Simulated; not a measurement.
# H3ClO: a listed cell, distorted in several ways

Aim: see how energy, forces, stress and gap of H3ClO answer to moves of single atoms, further strains and shifts, distortions that keep the symmetry, other functionals. Nothing is relaxed unless a step says so.

Method: DFT PBE, scalar-relativistic, plane waves, PAW.

### 1 Starting point

Symmetry: R3m, No. 160, trigonal system. Conventional cell: a = 4.782 Å, b = 4.782 Å, c = 10.450 Å, α = 90.00°, β = 90.00°, γ = 120.00°. Around H (site symmetry m) lie 1 O at 1.03 Å. Cl (site symmetry 3m) has 3 H at 1.92 Å as nearest neighbours. O (site symmetry 3m) is surrounded by 3 H at 1.03 Å.

As a file:

```
CELL_PARAMETERS angstrom
2.39093 1.38041 3.48319
-2.39093 1.38041 3.48319
0.00000 -2.76081 3.48319
ATOMIC_POSITIONS crystal
H 0.64837 0.29677 0.29677
H 0.29677 0.64837 0.29677
H 0.29677 0.29677 0.64837
Cl 0.01532 0.01532 0.01532
O 0.44679 0.44679 0.44679
```

The structure comes from the Materials Project (structure only).

### 2 A change within a subgroup

The change: strain xx, yy, zz, yz, xz, xy = -0.1, -0.1, +2.9, +0.0, +0.0, +0.0 %; atoms moved by 0.15 Å root mean square, at most 0.17 Å.

input.yaml reads:

```yaml
crystal:
  lattice:
    - [2.3889743561, 1.3792749876, 3.5848338447]
    - [-2.3889743561, 1.3792749876, 3.5848338447]
    - [0.0, -2.7585499751, 3.5848338447]
  atoms:
    - { symbol: H, position: [0.6043212921, 0.3066201857, 0.311578956] }
    - { symbol: H, position: [0.311578956, 0.6043212921, 0.3066201857] }
    - { symbol: H, position: [0.3066201857, 0.311578956, 0.6043212921] }
    - { symbol: Cl, position: [0.0298947804, 0.0298947804, 0.0298947804] }
    - { symbol: O, position: [0.4515857857, 0.4515857857, 0.4515857857] }
basis:
  ecutwfc: 420
kpoints:
  mp_grid: { grid: [6, 6, 6] }
hamiltonian:
  xc: pbe
scf:
  occupations: { method: gaussian, width: 0.02 }
output:
  forces: true
  stress: true
  eigenvalues: true
```

Output (excerpt; [...] marks lines left out):

```text
Warning: RAYON_NUM_THREADS=1 ignored (pool sized by the plan → 1); use --threads N
[...]
Pseudopotentials: kind: paw
Pseudopotential: H, paw, valence charge 1, recommended cutoff 420 eV (normal), H.paw
Pseudopotential: Cl, paw, valence charge 7, recommended cutoff 420 eV (normal), Cl.paw
Pseudopotential: O, paw, valence charge 6, recommended cutoff 420 eV (normal), O.paw
Functional definition: PBE
[...]
Crystal: 5 atoms, lattice volume = 70.873 Å³
Basis set: ecut = 420 eV, 1361 PW (Γ), exchange–correlation on 64×64×64 points (8 copies of the dense FFT grid, shifted against one another)
Bands: 13, of which v1, the nominal top of the filled ones, is band 8 counted from 1 (7 counted from 0)
Symmetry: 3 space group operations
Space group: R3 (ITA 146), of the structure as read, at distance tolerance 4.1e-5 Å
k-points: 40 of 216 (time reversal used)
[...]
SCF iter   1: F=—  HF=-1695.731115 eV  |F-HF|=—  |Δ(HF+E_count)|=         —  Δρ=5.32e-3  dr2=2.79e-2  ethr=1.77e-3  ⟨swp⟩=6.8  Hψ=3658  notcnv=0
[...]
SCF iter   6: F=-1695.717612 eV  HF=-1695.717612 eV  |F-HF|=4.32e-8  |Δ(HF+E_count)|=   7.68e-7  Δρ=1.42e-5  dr2=6.00e-8  ethr=6.25e-10  ⟨swp⟩=4.2  Hψ=2205  notcnv=0
[...]
SCF converged after 6 iterations
Free energy (F): -1695.717612 eV
[...]
E sigma→0 (E₀):  -1695.717612 eV
Fermi energy:    0.898285 eV
[...]
--- Forces (eV/Å), atoms counted from 1 ---
  atom   1  H      3.67346955     2.06645258    -0.79022849
  atom   2  H     -3.62633521     2.14809166    -0.79022849
  atom   3  H     -0.04713434    -4.21454424    -0.79022849
  atom   4  Cl     0.00000000    -0.00000000    -0.37538091
  atom   5  O      0.00000000     0.00000000     2.74610572
[...]
--- Stress (GPa, compression-positive) ---
       11.991898       0.000000       0.000000
       -0.000000      11.991898      -0.000000
        0.000000      -0.000000       3.310248
  P = ⅓ Tr σ = 9.0980 GPa (90.980 kbar)
--- Band table (eV; the first three rows and the last of 40) ---
  k-point 0: bands = ["-24.8953", "-13.9522", "-10.6156", "-10.6156", "-6.7872", "-2.1729", "-2.1729", "-1.6055", "3.4021", "7.9094", "7.9094", "9.5459"]
[...]
```

Wall time 5.2 s (1 thread of an Arm CPU, shared host); peak memory 0.28 GiB.

### 3 A change within the space group

What differs from the listed cell: strain xx, yy, zz, yz, xz, xy = +1.8, +1.8, -7.2, +0.0, +0.0, +0.0 %; atoms moved by 0.15 Å root mean square, at most 0.18 Å.

input.yaml reads:

```yaml
crystal:
  lattice:
    - [2.4346890318, 1.4056683679, 3.2334492101]
    - [-2.4346890318, 1.4056683679, 3.2334492101]
    - [0.0, -2.8113367358, 3.2334492101]
  atoms:
    - { symbol: H, position: [0.6938831076, 0.2783745446, 0.2783745446] }
    - { symbol: H, position: [0.2783745446, 0.6938831076, 0.2783745446] }
    - { symbol: H, position: [0.2783745446, 0.2783745446, 0.6938831076] }
    - { symbol: Cl, position: [0.0034838227, 0.0034838227, 0.0034838227] }
    - { symbol: O, position: [0.4498849804, 0.4498849804, 0.4498849804] }
basis:
  ecutwfc: 420
kpoints:
  mp_grid: { grid: [6, 6, 6] }
hamiltonian:
  xc: pbe
scf:
  occupations: { method: gaussian, width: 0.02 }
output:
  forces: true
  stress: true
  eigenvalues: true
```

Output (excerpt; [...] marks lines left out):

```text
Warning: RAYON_NUM_THREADS=1 ignored (pool sized by the plan → 1); use --threads N
[...]
[... 5 set-up lines as earlier in the session ...]
[...]
Crystal: 5 atoms, lattice volume = 66.396 Å³
Basis set: ecut = 420 eV, 1277 PW (Γ), exchange–correlation on 60×60×60 points (8 copies of the dense FFT grid, shifted against one another)
Bands: 13, of which v1, the nominal top of the filled ones, is band 8 counted from 1 (7 counted from 0)
Symmetry: 6 space group operations
Space group: R3m (ITA 160), of the structure as read, at distance tolerance 4.0e-5 Å
k-points: 32 of 216 (time reversal used)
[...]
SCF iter   6: F=-1695.427698 eV  HF=-1695.427698 eV  |F-HF|=9.57e-8  |Δ(HF+E_count)|=   1.80e-6  Δρ=1.12e-5  dr2=3.33e-8  ethr=6.25e-10  ⟨swp⟩=5.2  Hψ=1800  notcnv=0
[...]
SCF converged after 6 iterations
Free energy (F): -1695.427698 eV
[...]
E sigma→0 (E₀):  -1695.427698 eV
Fermi energy:    0.655245 eV
[...]
--- Forces (eV/Å), atoms counted from 1 ---
  atom   1  H     -2.48694782    -1.43583999     0.28948744
  atom   2  H      2.48694782    -1.43583999     0.28948744
  atom   3  H      0.00000000     2.87167998     0.28948744
  atom   4  Cl     0.00000000    -0.00000000     0.59001316
  atom   5  O     -0.00000000     0.00000000    -1.45848341
[...]
--- Stress (GPa, compression-positive) ---
      -13.808403      -0.000000      -0.000000
       -0.000000     -13.808403       0.000000
       -0.000000       0.000000      -1.639827
  P = ⅓ Tr σ = -9.7522 GPa (-97.522 kbar)
--- Band table (eV; the first three rows and the last of 32) ---
  k-point 0: bands = ["-19.2282", "-14.7407", "-7.1136", "-7.1136", "-3.0246", "-2.3980", "-2.3980", "-2.1692", "3.2197", "7.1341", "7.1341", "8.2219"]
[...]
```

It took 2.7 s on 1 thread of an Arm CPU, shared host; peak memory 0.26 GiB.

### 4 A change within the space group

Against the listed cell: strain xx, yy, zz, yz, xz, xy = -2.1, -2.1, -0.6, +0.0, +0.0, +0.0 %; atoms moved by 0.25 Å root mean square, at most 0.38 Å.

input.yaml reads:

```yaml
crystal:
  lattice:
    - [2.3418968475, 1.3520947753, 3.4640018366]
    - [-2.3418968475, 1.3520947753, 3.4640018366]
    - [0.0, -2.7041895506, 3.4640018367]
  atoms:
    - { symbol: H, position: [0.6900566302, 0.2652799772, 0.2652799772] }
    - { symbol: H, position: [0.2652799772, 0.6900566302, 0.2652799772] }
    - { symbol: H, position: [0.2652799772, 0.2652799772, 0.6900566302] }
    - { symbol: Cl, position: [-0.0001495777, -0.0001495777, -0.0001495777] }
    - { symbol: O, position: [0.4835339931, 0.4835339931, 0.4835339931] }
basis:
  ecutwfc: 420
kpoints:
  mp_grid: { grid: [6, 6, 6] }
hamiltonian:
  xc: pbe
scf:
  occupations: { method: gaussian, width: 0.02 }
output:
  forces: true
  stress: true
  eigenvalues: true
```

Output (excerpt; [...] marks lines left out):

```text
Warning: RAYON_NUM_THREADS=1 ignored (pool sized by the plan → 1); use --threads N
[...]
[... 5 set-up lines as earlier in the session ...]
[...]
Crystal: 5 atoms, lattice volume = 65.812 Å³
Basis set: ecut = 420 eV, 1283 PW (Γ), exchange–correlation on 60×60×60 points (8 copies of the dense FFT grid, shifted against one another)
Bands: 13, of which v1, the nominal top of the filled ones, is band 8 counted from 1 (7 counted from 0)
[... 2 set-up lines as earlier in the session ...]
k-points: 32 of 216 (time reversal used)
[...]
SCF iter   7: F=-1693.751803 eV  HF=-1693.751803 eV  |F-HF|=2.76e-9  |Δ(HF+E_count)|=   2.34e-7  Δρ=3.29e-6  dr2=6.53e-9  ethr=6.25e-10  ⟨swp⟩=5.2  Hψ=1811  notcnv=0
[...]
SCF converged after 7 iterations
Free energy (F): -1693.751803 eV
[...]
E sigma→0 (E₀):  -1693.751803 eV
Fermi energy:    0.593201 eV
[...]
--- Forces (eV/Å), atoms counted from 1 ---
  atom   1  H     -1.80822230    -1.04397763     2.01284803
  atom   2  H      1.80822230    -1.04397763     2.01284803
  atom   3  H      0.00000000     2.08795526     2.01284803
  atom   4  Cl     0.00000000     0.00000000     0.33198896
  atom   5  O     -0.00000000    -0.00000000    -6.37054568
[...]
--- Stress (GPa, compression-positive) ---
      -12.265736       0.000000      -0.000000
        0.000000     -12.265736       0.000000
       -0.000000       0.000000     -12.185918
  P = ⅓ Tr σ = -12.2391 GPa (-122.391 kbar)
--- Band table (eV; the first three rows and the last of 32) ---
  k-point 0: bands = ["-17.7027", "-15.2561", "-5.6817", "-5.6817", "-4.0615", "-2.1008", "-2.1008", "-2.0873", "2.8502", "5.4302", "5.4302", "8.1322"]
[...]
```

Run time: 2.8 s. Hardware: 1 thread of an Arm CPU, shared host; peak memory 0.26 GiB.

### 5 Another functional, on a distorted cell: LDA

Against the listed cell: strain xx, yy, zz, yz, xz, xy = +3.3, +3.3, +1.8, +0.0, +0.0, +0.0 %; atoms moved by 0.25 Å root mean square, at most 0.31 Å.

input.yaml reads:

```yaml
crystal:
  lattice:
    - [2.4705291463, 1.4263606677, 3.5469018595]
    - [-2.4705291463, 1.4263606677, 3.5469018595]
    - [0.0, -2.8527213353, 3.5469018595]
  atoms:
    - { symbol: H, position: [0.6709312705, 0.3147626999, 0.3147626999] }
    - { symbol: H, position: [0.3147626999, 0.6709312705, 0.3147626999] }
    - { symbol: H, position: [0.3147626999, 0.3147626999, 0.6709312705] }
    - { symbol: Cl, position: [-0.0137507504, -0.0137507504, -0.0137507504] }
    - { symbol: O, position: [0.4172950803, 0.4172950803, 0.4172950803] }
basis:
  ecutwfc: 420
kpoints:
  mp_grid: { grid: [6, 6, 6] }
hamiltonian:
  xc: lda
scf:
  occupations: { method: gaussian, width: 0.02 }
output:
  forces: true
  stress: true
  eigenvalues: true
```

Output (excerpt; [...] marks lines left out):

```text
Warning: RAYON_NUM_THREADS=1 ignored (pool sized by the plan → 1); use --threads N
[...]
[... 4 set-up lines as earlier in the session ...]
Functional definition: SPW92
[...]
Crystal: 5 atoms, lattice volume = 74.993 Å³
Basis set: ecut = 420 eV, 1475 PW (Γ)
Bands: 13, of which v1, the nominal top of the filled ones, is band 8 counted from 1 (7 counted from 0)
[... 1 set-up line as earlier in the session ...]
Space group: R3m (ITA 160), of the structure as read, at distance tolerance 4.2e-5 Å
k-points: 32 of 216 (time reversal used)
[...]
SCF iter   1: F=—  HF=-1647.468736 eV  |F-HF|=—  |Δ(HF+E_count)|=         —  Δρ=7.10e-3  dr2=2.82e-2  ethr=1.77e-3  ⟨swp⟩=6.2  Hψ=2694  notcnv=0
[...]
SCF iter   7: F=-1647.459404 eV  HF=-1647.459404 eV  |F-HF|=5.08e-10  |Δ(HF+E_count)|=   7.66e-9  Δρ=3.17e-6  dr2=3.51e-9  ethr=6.25e-10  ⟨swp⟩=4.1  Hψ=1268  notcnv=0
[...]
SCF converged after 7 iterations
Free energy (F): -1647.459404 eV
[...]
E sigma→0 (E₀):  -1647.459404 eV
Fermi energy:    -0.172300 eV
[...]
--- Forces (eV/Å), atoms counted from 1 ---
  atom   1  H     -0.47202893    -0.27252603    -0.51391263
  atom   2  H      0.47202893    -0.27252603    -0.51391263
  atom   3  H      0.00000000     0.54505206    -0.51391263
  atom   4  Cl    -0.00000000     0.00000000     0.88478608
  atom   5  O     -0.00000000     0.00000000     0.65692809
[...]
--- Stress (GPa, compression-positive) ---
       -5.124881      -0.000000       0.000000
       -0.000000      -5.124881       0.000000
        0.000000       0.000000      -4.703358
  P = ⅓ Tr σ = -4.9844 GPa (-49.844 kbar)
--- Band table (eV; the first three rows and the last of 32) ---
  k-point 0: bands = ["-22.8991", "-14.0984", "-10.5725", "-10.5725", "-5.2161", "-2.3248", "-2.2012", "-2.2012", "1.8528", "5.9102", "5.9102", "8.9490"]
[...]
```

It took 2.9 s on 1 thread of an Arm CPU, shared host; peak memory 0.26 GiB.

(Part 1 of 2 ends here.)
